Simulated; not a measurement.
# CsHSO3: relaxation and properties, part 3 of 3

Aim: for CsHSO3, find the equilibrium cell and see how the gap depends on the functional.

unnamed code; DFT PBE, scalar-relativistic, plane waves, PAW. The steps go on from the part before. Steps at another level of theory say so in their titles or inputs.

### 7 Level of theory: HSE06

File input.yaml:

```yaml
crystal:
  lattice:
    - [3.1734652468, 1.8322010145, 3.2853123605]
    - [-3.1734652468, 1.8322010145, 3.2853123605]
    - [0.0, -3.664402029, 3.2853123605]
  atoms:
    - { symbol: Cs, position: [0.9746979537, 0.9746979537, 0.9746979537] }
    - { symbol: H, position: [0.5817073636, 0.5817073636, 0.5817073636] }
    - { symbol: S, position: [0.4434572039, 0.4434572039, 0.4434572039] }
    - { symbol: O, position: [0.5335978221, 0.1445428346, 0.5335978221] }
    - { symbol: O, position: [0.5335978221, 0.5335978221, 0.1445428346] }
    - { symbol: O, position: [0.1445428346, 0.5335978221, 0.5335978221] }
basis:
  ecutwfc: 420
kpoints:
  mp_grid: { grid: [6, 6, 6] }
  band_path:
    path:
      - [[0.0, 0.0, 0.0], [0.5, 0.5, 0.5], [0.62598448, 0.37401552, 0.5]]
      - [[0.5, -0.37401552, 0.37401552], [0.5, 0.0, 0.0], [0.0, 0.0, 0.0], [0.43700776, -0.43700776, 0.0]]
      - [[0.56299224, 0.0, 0.43700776], [0.5, 0.0, 0.5], [0.0, 0.0, 0.0]]
    npoints: 4
hamiltonian:
  xc: hse06
scf:
  occupations: { method: gaussian, width: 0.02 }
output:
  forces: true
  stress: true
  eigenvalues: true
  populations: true
  dos: { projected: true, de: 0.02 }
  bader: false
  write_density: true
  write_potential: true
  elf: true
  volumetric_format: npy
```

Run with:

```bash
dft run input.yaml --threads 2 --pin off --max-ram 5120MiB --backend cpu --events-out ev --progress --plain --runs-dir out
```

The program printed:

```text
Warning: output.stress: scf.convergence.dr2_threshold = 1e-7 eV (the SCF's general default) is looser than the 6e-10 eV advised for a printed stress (1e-10 eV for each atom of the cell: 6). What an SCF threshold leaves in a stress goes as its square root, and in the free energy as the threshold itself, and one threshold admits the most on a small cell: of the crystals measured, under no hybrid functional and no lock of the moments, on runs that ended without the residual-converged pass, on stresses that held no estimate of that error, the worst erred by over 100 MPa in a component at 1e-7 eV an atom and by under 5 at 1e-10. Set scf.convergence.dr2_threshold to 6e-10 eV or tighter. The threshold is an SCF's pass mark: one that does not reach it within its budget of iterations ends unconverged, or closes short of it on a stop that the run arms, and scf.convergence.dr2_threshold's page says what that costs each kind of run
Warning: output.stress: scf.exx.energy_threshold = 1e-6 eV is looser than the 6e-8 eV advised for a stress under a hybrid functional (1e-8 eV for each atom of the cell: 6). Every SCF of the exchange loop can meet its threshold on dr2 while the loop round them stops early: no threshold on dr2 bounds what that leaves in the stress. Set scf.exx.energy_threshold to 6e-8 eV or tighter. The threshold is the loop's pass mark: a loop that does not reach it within its budget of cycles ends unconverged, and scf.exx.energy_threshold's page has the law
Warning: RAYON_NUM_THREADS=2 ignored (pool sized by the plan → 2); use --threads N
Engine: dft, x86_64-unknown-linux-gnu
Pseudopotentials: kind: paw
Pseudopotential: Cs, paw, valence charge 9, recommended cutoff 420 eV (normal), Cs.paw
Pseudopotential: H, paw, valence charge 1, recommended cutoff 420 eV (normal), H.paw
Pseudopotential: S, paw, valence charge 6, recommended cutoff 420 eV (normal), S.paw
Pseudopotential: O, paw, valence charge 6, recommended cutoff 420 eV (normal), O.paw
Functional definition: HSE06
  parameter a = 0.25
  parameter omega = 0.11/bohr
  exchange = pbe_x - a*pbe_x_sr(omega) + a*exact_x_sr(omega)
  correlation = pbe_c
Crystal: 6 atoms, lattice volume = 114.613 Å³
Basis set: ecut = 420 eV, 2291 PW (Γ), exchange–correlation on 72×72×72 points (8 copies of the dense FFT grid, shifted against one another)
Bands: 23, of which v1, the nominal top of the filled ones, is band 17 counted from 1 (16 counted from 0)
Symmetry: 6 space group operations
Space group: R3m (ITA 160), of the structure as read, at distance tolerance 4.9e-5 Å
k-points: 32 of 216 (time reversal used)
Non-local potential: Cs, projectors of the file, l = 0: 3, l = 1: 2, l = 2: 2, l = 3: 2
Non-local potential: H, projectors of the file, l = 0: 2, l = 1: 1
Non-local potential: S, projectors of the file, l = 0: 2, l = 1: 2, l = 2: 2
Non-local potential: O, projectors of the file, l = 0: 2, l = 1: 2, l = 2: 1
PAW form: soft (Blöchl's): semilocal exchange-correlation on the pseudo side does not see the compensation charge
PAW frozen core: Cs, regenerated for the run's functional, and the local potential with it (the file was generated under x = pbe(κ = 0.804, μ = 0.2195149727645171), c = pbe(β = 0.06672455060314922))
PAW frozen core: S, regenerated for the run's functional, and the local potential with it (the file was generated under x = pbe(κ = 0.804, μ = 0.2195149727645171), c = pbe(β = 0.06672455060314922))
PAW frozen core: O, regenerated for the run's functional, and the local potential with it (the file was generated under x = pbe(κ = 0.804, μ = 0.2195149727645171), c = pbe(β = 0.06672455060314922))
PAW one-centre angular grid: Cs, 194 points (default); XC on 96 Gauss nodes
PAW one-centre angular grid: H, 110 points (default); XC on 64 Gauss nodes
PAW one-centre angular grid: S, 110 points (default); XC on 64 Gauss nodes
PAW one-centre angular grid: O, 110 points (default); XC on 96 Gauss nodes
Initial density: superposition of atomic densities (neutral atoms: chi_scale 0, normalization atom), corrected by the library's trained network
Initial wavefunctions: pseudopotential atomic-orbital guess
Functional: x = pbe(κ = 0.804, μ = 0.2195149727645171), c = pbe(β = 0.06672455060314922), warm-up for x = pbe(κ = 0.804, μ = 0.2195149727645171) + 0.25 (exact − pbe) at short range (hse, ω = 0.20786987370883472 Å⁻¹), c = pbe(β = 0.06672455060314922); HSE06 as pw.x's `hse` composes it (authors' and Libxc's form: `xc: wpbeh`)
SCF iter   1: F=—  HF=-8292.069772 eV  |F-HF|=—  |Δ(HF+E_count)|=         —  Δρ=2.90e-3  dr2=6.53e-3  ethr=1.77e-3  ⟨swp⟩=13.5  Hψ=4556  notcnv=0
preconditioner: auto → none  [insulator: Δε(μ)=5.697 eV  Ē_g=14.384 eV  σ=0.020 eV  W_gap=1.00  n_scr=20 (ndim 8)  ℏωp=19.6 eV  f_vac=0.134  D(μ)=0.00/eV (n_scr^D=0)]
SCF iter   2: F=-8292.068451 eV  HF=-8292.065698 eV  |F-HF|=2.75e-3  |Δ(HF+E_count)|=   4.07e-3  Δρ=1.49e-3  dr2=1.10e-3  ethr=1.92e-5  ⟨swp⟩=6.3  Hψ=2504  notcnv=0  defer=29
SCF 1 stopped early in 2 iterations: F = -8292.068451 eV  dr2 = 1.10e-3
Initial density: handed on by an earlier stage of this run
Initial wavefunctions: those handed on with the density
Functional: x = pbe(κ = 0.804, μ = 0.2195149727645171) + 0.25 (exact − pbe) at short range (hse, ω = 0.20786987370883472 Å⁻¹), c = pbe(β = 0.06672455060314922); HSE06 as pw.x's `hse` composes it (authors' and Libxc's form: `xc: wpbeh`)
Exchange kernel: α = 0.2500, screened, ω = 0.2079 Å⁻¹, Wigner–Seitz truncation, v(0) = 1046.9284 eV·Å³, q-mesh 6×6×6, nearest image of the exchange supercell L = 29.53 Å, pair-density grid 24×24×24, without the augmentation charges, whose exchange is taken in its separable form by FFT convolution over the k-point mesh (sized by the pseudopotential files, 36×36×36 at the most), smooth part of the exact exchange by density-matrix convolution
Frozen-core exchange: fock
SCF iter   1: F=—  HF=-8296.893297 eV  |F-HF|=—  |Δ(HF+E_count)|=         —  Δρ=6.69e-3  dr2=4.56e-2  ethr=3.23e-5  ⟨swp⟩=9.7  Hψ=3679  notcnv=0
preconditioner: auto → none  [insulator: Δε(μ)=7.368 eV  Ē_g=16.516 eV  σ=0.020 eV  W_gap=1.00  n_scr=20 (ndim 8)  ℏωp=19.6 eV  f_vac=0.133  D(μ)=0.00/eV (n_scr^D=0)]
SCF iter   2: F=—  HF=-8296.882025 eV  |F-HF|=—  |Δ(HF+E_count)|=   1.13e-2  Δρ=3.91e-3  dr2=7.75e-3  ethr=3.23e-5  ⟨swp⟩=5.0  Hψ=2482  notcnv=0  defer=3
SCF iter   3: F=—  HF=-8296.892445 eV  |F-HF|=—  |Δ(HF+E_count)|=   1.04e-2  Δρ=1.99e-3  dr2=2.87e-3  ethr=1.97e-5  ⟨swp⟩=5.6  Hψ=2342  notcnv=0  defer=8
iter 4 solved again at ethr=5.98e-7 eV; its pass at ethr=8.19e-6 eV (dr2=2.03e-4 eV) is discarded
SCF iter   4: F=—  HF=-8296.891580 eV  |F-HF|=—  |Δ(HF+E_count)|=   8.64e-4  Δρ=5.85e-4  dr2=2.60e-4  ethr=5.98e-7  ⟨swp⟩=3.0  Hψ=2734  notcnv=0
SCF iter   5: F=—  HF=-8296.892022 eV  |F-HF|=—  |Δ(HF+E_count)|=   4.42e-4  Δρ=4.00e-4  dr2=1.54e-4  ethr=5.51e-7  ⟨swp⟩=5.3  Hψ=2156  notcnv=0  defer=22
SCF iter   6: F=—  HF=-8296.891977 eV  |F-HF|=—  |Δ(HF+E_count)|=   4.51e-5  Δρ=7.64e-5  dr2=6.22e-6  ethr=4.32e-7  ⟨swp⟩=3.2  Hψ=1662  notcnv=0  defer=4
SCF iter   7: F=-8296.891973 eV  HF=-8296.891975 eV  |F-HF|=1.94e-6  |Δ(HF+E_count)|=   1.49e-6  Δρ=2.66e-5  dr2=6.42e-7  ethr=1.74e-8  ⟨swp⟩=3.0  Hψ=1692  notcnv=0  defer=1
SCF 2 stopped early in 7 iterations: F = -8296.891973 eV  dr2 = 6.42e-7
  Residual-converged pass: ⟨swp⟩=4.0  Hψ=2176  notcnv=0  max |occ|·‖R‖ = 6.2e-6 eV (tolerance 6.7e-6 eV)  dr2=6.69e-7  dr2_onsite=2.99e-8  max |Δocc| = 0.0e0
hybrid outer 1: dexx = +1.394e-2 eV, tail = 2.40e-5 eV
Exchange kernel: α = 0.2500, screened, ω = 0.2079 Å⁻¹, Wigner–Seitz truncation, v(0) = 1046.9284 eV·Å³, q-mesh 6×6×6, nearest image of the exchange supercell L = 29.53 Å, pair-density grid 24×24×24, without the augmentation charges, whose exchange is taken in its separable form by FFT convolution over the k-point mesh (sized by the pseudopotential files, 36×36×36 at the most), smooth part of the exact exchange by density-matrix convolution
Frozen-core exchange: fock
SCF iter   1: F=—  HF=-8296.892093 eV  |F-HF|=—  |Δ(HF+E_count)|=         —  Δρ=4.38e-5  dr2=7.72e-7  ethr=3.53e-7  ⟨swp⟩=8.3  Hψ=2242  notcnv=0
preconditioner: auto → none  [insulator: Δε(μ)=7.320 eV  Ē_g=16.494 eV  σ=0.020 eV  W_gap=1.00  n_scr=20 (ndim 8)  ℏωp=19.6 eV  f_vac=0.143  D(μ)=0.00/eV (n_scr^D=0)]
SCF iter   2: F=—  HF=-8296.892093 eV  |F-HF|=—  |Δ(HF+E_count)|=   9.35e-8  Δρ=1.63e-5  dr2=1.91e-7  ethr=2.01e-9  ⟨swp⟩=4.0  Hψ=2004  notcnv=0
SCF iter   3: F=—  HF=-8296.892093 eV  |F-HF|=—  |Δ(HF+E_count)|=   2.44e-7  Δρ=4.53e-6  dr2=6.76e-9  ethr=4.93e-10  ⟨swp⟩=5.7  Hψ=2096  notcnv=0  defer=36
SCF iter   4: F=—  HF=-8296.892093 eV  |F-HF|=—  |Δ(HF+E_count)|=  3.06e-10  Δρ=1.65e-6  dr2=2.60e-9  ethr=1.56e-11  ⟨swp⟩=4.6  Hψ=2067  notcnv=0  defer=28
SCF iter   5: F=-8296.892093 eV  HF=-8296.892093 eV  |F-HF|=1.58e-9  |Δ(HF+E_count)|=   8.37e-9  Δρ=1.39e-6  dr2=1.77e-9  ethr=5.22e-12  ⟨swp⟩=5.9  Hψ=2422  notcnv=0  defer=39
SCF 3 converged in 5 iterations: F = -8296.892093 eV  dr2 = 1.77e-9
  Residual-converged pass: ⟨swp⟩=3.0  Hψ=1390  notcnv=0  max |occ|·‖R‖ = 7.7e-7 eV (tolerance 7.7e-7 eV)  dr2=1.77e-9  dr2_onsite=9.88e-11  max |Δocc| = 0.0e0
hybrid outer 2: dexx = +4.261e-7 eV, tail = 1.16e-8 eV, Δε = 1.20e-3 eV (about 2.90e-5 eV left of the loop's levels), ΔF = 1.25e-2 eV/Å (tail 1.20e-3)
Exchange kernel: α = 0.2500, screened, ω = 0.2079 Å⁻¹, Wigner–Seitz truncation, v(0) = 1046.9284 eV·Å³, q-mesh 6×6×6, nearest image of the exchange supercell L = 29.53 Å, pair-density grid 24×24×24, without the augmentation charges, whose exchange is taken in its separable form by FFT convolution over the k-point mesh (sized by the pseudopotential files, 36×36×36 at the most), smooth part of the exact exchange by density-matrix convolution
Frozen-core exchange: fock
SCF iter   1: F=—  HF=-8296.892094 eV  |F-HF|=—  |Δ(HF+E_count)|=         —  Δρ=2.96e-6  dr2=5.30e-9  ethr=1.70e-10  ⟨swp⟩=11.9  Hψ=2515  notcnv=0
SCF iter   2: F=-8296.892094 eV  HF=-8296.892094 eV  |F-HF|=5.46e-11  |Δ(HF+E_count)|=   1.77e-9  Δρ=4.05e-7  dr2=1.21e-10  ethr=1.54e-11  ⟨swp⟩=3.0  Hψ=1565  notcnv=0
SCF 4 converged in 2 iterations: F = -8296.892094 eV  dr2 = 1.21e-10
  Residual-converged pass: ⟨swp⟩=3.0  Hψ=1819  notcnv=0  max |occ|·‖R‖ = 5.3e-7 eV (tolerance 6.4e-7 eV)  dr2=1.12e-10  dr2_onsite=8.55e-12  max |Δocc| = 0.0e0
hybrid outer 3: dexx = +3.566e-10 eV, tail = 2.64e-10 eV, Δε = 3.11e-5 eV (about 5.57e-6 eV left of the loop's levels), ΔF = 1.88e-4 eV/Å (tail 1.48e-4)
NSCF: frozen V_eff on 31 k-points
```

Wall time 36 min (2 threads of AMD EPYC (Zen 3), shared host).

It was stopped at the time limit.

### 8 The same geometry with HSE06

Edit input.yaml of step 7 so:

```diff
@@ -16,8 +16,2 @@
   mp_grid: { grid: [6, 6, 6] }
-  band_path:
-    path:
-      - [[0.0, 0.0, 0.0], [0.5, 0.5, 0.5], [0.62598448, 0.37401552, 0.5]]
-      - [[0.5, -0.37401552, 0.37401552], [0.5, 0.0, 0.0], [0.0, 0.0, 0.0], [0.43700776, -0.43700776, 0.0]]
-      - [[0.56299224, 0.0, 0.43700776], [0.5, 0.0, 0.5], [0.0, 0.0, 0.0]]
-    npoints: 4
 hamiltonian:
@@ -33,5 +27 @@
   bader: false
-  write_density: true
-  write_potential: true
-  elf: true
-  volumetric_format: npy
```

Run with:

```bash
dft run input.yaml --threads 2 --pin off --max-ram 5120MiB --backend cpu --events-out ev --progress --plain --runs-dir out
```

The program printed (excerpt; [...] marks lines left out):

```text
Warning: output.stress: scf.convergence.dr2_threshold = 1e-7 eV (the SCF's general default) is looser than the 6e-10 eV advised for a printed stress (1e-10 eV for each atom of the cell: 6). What an SCF threshold leaves in a stress goes as its square root, and in the free energy as the [...]
Warning: output.stress: scf.exx.energy_threshold = 1e-6 eV is looser than the 6e-8 eV advised for a stress under a hybrid functional (1e-8 eV for each atom of the cell: 6). Every SCF of the exchange loop can meet its threshold on dr2 while the loop round them stops early: no threshold on [...]
Warning: RAYON_NUM_THREADS=2 ignored (pool sized by the plan → 2); use --threads N
[...]
Pseudopotentials: kind: paw
[...]
  atom   2  H     -0.00000000     0.00000000    -0.36707305
  atom   3  S     -0.00000000     0.00000000    -0.41081683
  atom   4  O     -0.99267337     0.57312024     0.26256349
  atom   5  O      0.00000000    -1.14624048     0.26256349
  atom   6  O      0.99267337     0.57312024     0.26256349
[...]
--- Stress (GPa, compression-positive) ---
       -3.802417      -0.000000      -0.000000
       -0.000000      -3.802417      -0.000000
       -0.000000      -0.000000      -1.388798
  P = ⅓ Tr σ = -2.9979 GPa (-29.979 kbar)
--- Band table (eV; the first three rows and the last of 32) ---
[... band rows left out ...]
[...]
--- Löwdin populations: 6 sites ---
  site symbol       q [e]
     0     Cs      8.1550
     1      H      0.9845
     2      S      3.7270
     3      O      6.8449
     4      O      6.8449
     5      O      6.8449
  spilling = 0.017612 (of n_electrons = 34.000000)
```

Wall time 6.8 min (2 threads of AMD EPYC (Zen 3), shared host); peak memory 3.4 GiB.

Site by site:

```
atom  Löwdin electrons
 Cs1              8.15
  H2              0.98
  S3              3.73
  O4              6.84
  O5              6.84
  O6              6.84
```

The Löwdin counts miss 0.60 of the 34 electrons, which the atomic orbitals do not span, so they are no charges.

### 9 Results

The summary covers parts 1 to 3. Changes of volume or cell count from the first structure of part 1.

| quantity | value |
| --- | --- |
| relaxed cell (conventional) | a = 6.347 Å, b = 6.347 Å, c = 9.856 Å, α = 90.00°, β = 90.00°, γ = 120.00° |
| space group (0.01 Å) | R3m (No. 160) |
| volume | 19.10 Å³/atom |
| formation energy (elements from runs with the same settings, not shown) | -1.41 eV/atom |
| gap (HSE06) | 7.32 eV |
| step 4, run with n_extra_bands 1, chi_scale 0.3 (against step 3) | 0.0 meV/atom |
| step 6, run with xc lda, n_extra_bands 32, lower_state_search off, ecutwfc left out (against step 5) | converged; the pressure goes from 0.0 to -3.9 GPa; the gap on the mesh goes from 5.69 to 5.39 eV |

**Reading.** The relaxed volume is 9.5 % larger than at the start.
